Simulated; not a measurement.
This script drives the program, Python API.

The script, `defect.py`:
```python
# -*- coding: utf-8 -*-
"""An interstitial in a supercell of ZrS2, against the perfect cell."""

import dft as az
import numpy as np

SETTINGS = {
    "functional": "pbe",
    "cutoff": 420,
    "kgrid": (3, 3, 2),
    "smearing": "gaussian",
    "sigma": 0.05,
}

vectors = np.array([
    [3.691383, 0.0, 0.0],
    [-1.845691, 3.196831, 0.0],
    [0.0, 0.0, 6.041077],
])
system = (
    az.Lattice.of(vectors)
    .atom("Zr", (0.0, 0.0, 0.0))
    .atom("S", (2 / 3, 1 / 3, 0.76209))
    .atom("S", (1 / 3, 2 / 3, 0.23791))
)
host = system.supercell(2, 2, 1)
defective = host.interstitial("N", at=(0.0, 0.0, 0.5))

def settled(structure):
    return (
        structure.calculation()
        .functional(SETTINGS["functional"])
        .basis(SETTINGS["cutoff"])
        .kpoints(*SETTINGS["kgrid"], center="gamma")
        .occupations(SETTINGS["smearing"], width=SETTINGS["sigma"])
        .band_table()
    )


perfect = settled(host).run(threads=1).report
job = settled(defective)
job = job.relax(force_tolerance=0.02, max_steps=25)
done = job.run(threads=1)
rep = done.report

n_host, n_defect = len(perfect["lattice"]["sites"]), len(rep["lattice"]["sites"])
print(f"perfect cell: {n_host} atoms, F = {perfect['free_energy_ev']:.4f} eV")
print(f"defect cell:  {n_defect} atoms, F = {rep['free_energy_ev']:.4f} eV")
# chemical potentials are still to be added to this difference
print(f"difference {rep['free_energy_ev'] - perfect['free_energy_ev']:.4f} eV (no chemical potentials)")

pull = np.linalg.norm(rep["forces_ev_ang"], axis=1)
for atom in np.argsort(-pull)[:5]:
    print(f"force on {done.lattice.sites[atom].symbol}{atom}: {pull[atom]:.3f} eV/A")

start = np.array([site.position for site in defective.resolved().sites])
step = np.array([site.position_frac for site in done.lattice.sites]) - start
moved = np.linalg.norm((step - np.round(step)) @ done.lattice.cell_ang, axis=1)
print("relaxation by atom (A):", " ".join(f"{site.symbol}:{d:.3f}" for site, d in zip(done.lattice.sites, moved)))
```

It is started by `python defect.py`. How long does it take on 1 thread of Arm Neoverse V2, with other jobs on the host, and how much memory does it need?

It took about 31 s, with a peak of 0.63 GiB, for 2 runs of the engine.

```console
$ python defect.py
perfect cell: 12 atoms, F = -23970.4992 eV
defect cell:  13 atoms, F = -24348.2043 eV
difference -377.7051 eV (no chemical potentials)
force on S2: 0.011 eV/A
force on S10: 0.011 eV/A
force on S7: 0.011 eV/A
force on S5: 0.011 eV/A
force on S1: 0.011 eV/A
relaxation by atom (A): Zr:0.000 S:0.027 S:0.027 Zr:0.000 S:0.010 S:0.027 Zr:0.000 S:0.027 S:0.010 Zr:0.000 S:0.027 S:0.027 N:0.000
```

Notes:
- Absolute energies stand on the zero of these potentials, so only differences at equal settings mean something. A total without «per atom» is that of the cell as typed.
- Spin is left out of this run.
- The difference holds no chemical potentials.
- This cell is a computed structure, which may not be the phase found in nature.
- The supercell is small, so the defect meets its images and the energies aren't those of an isolated defect; a partly filled defect level may also lower its energy by spin or distortion. For a charged cell the difference holds no correction, alignment or term for the electrons' reservoir.
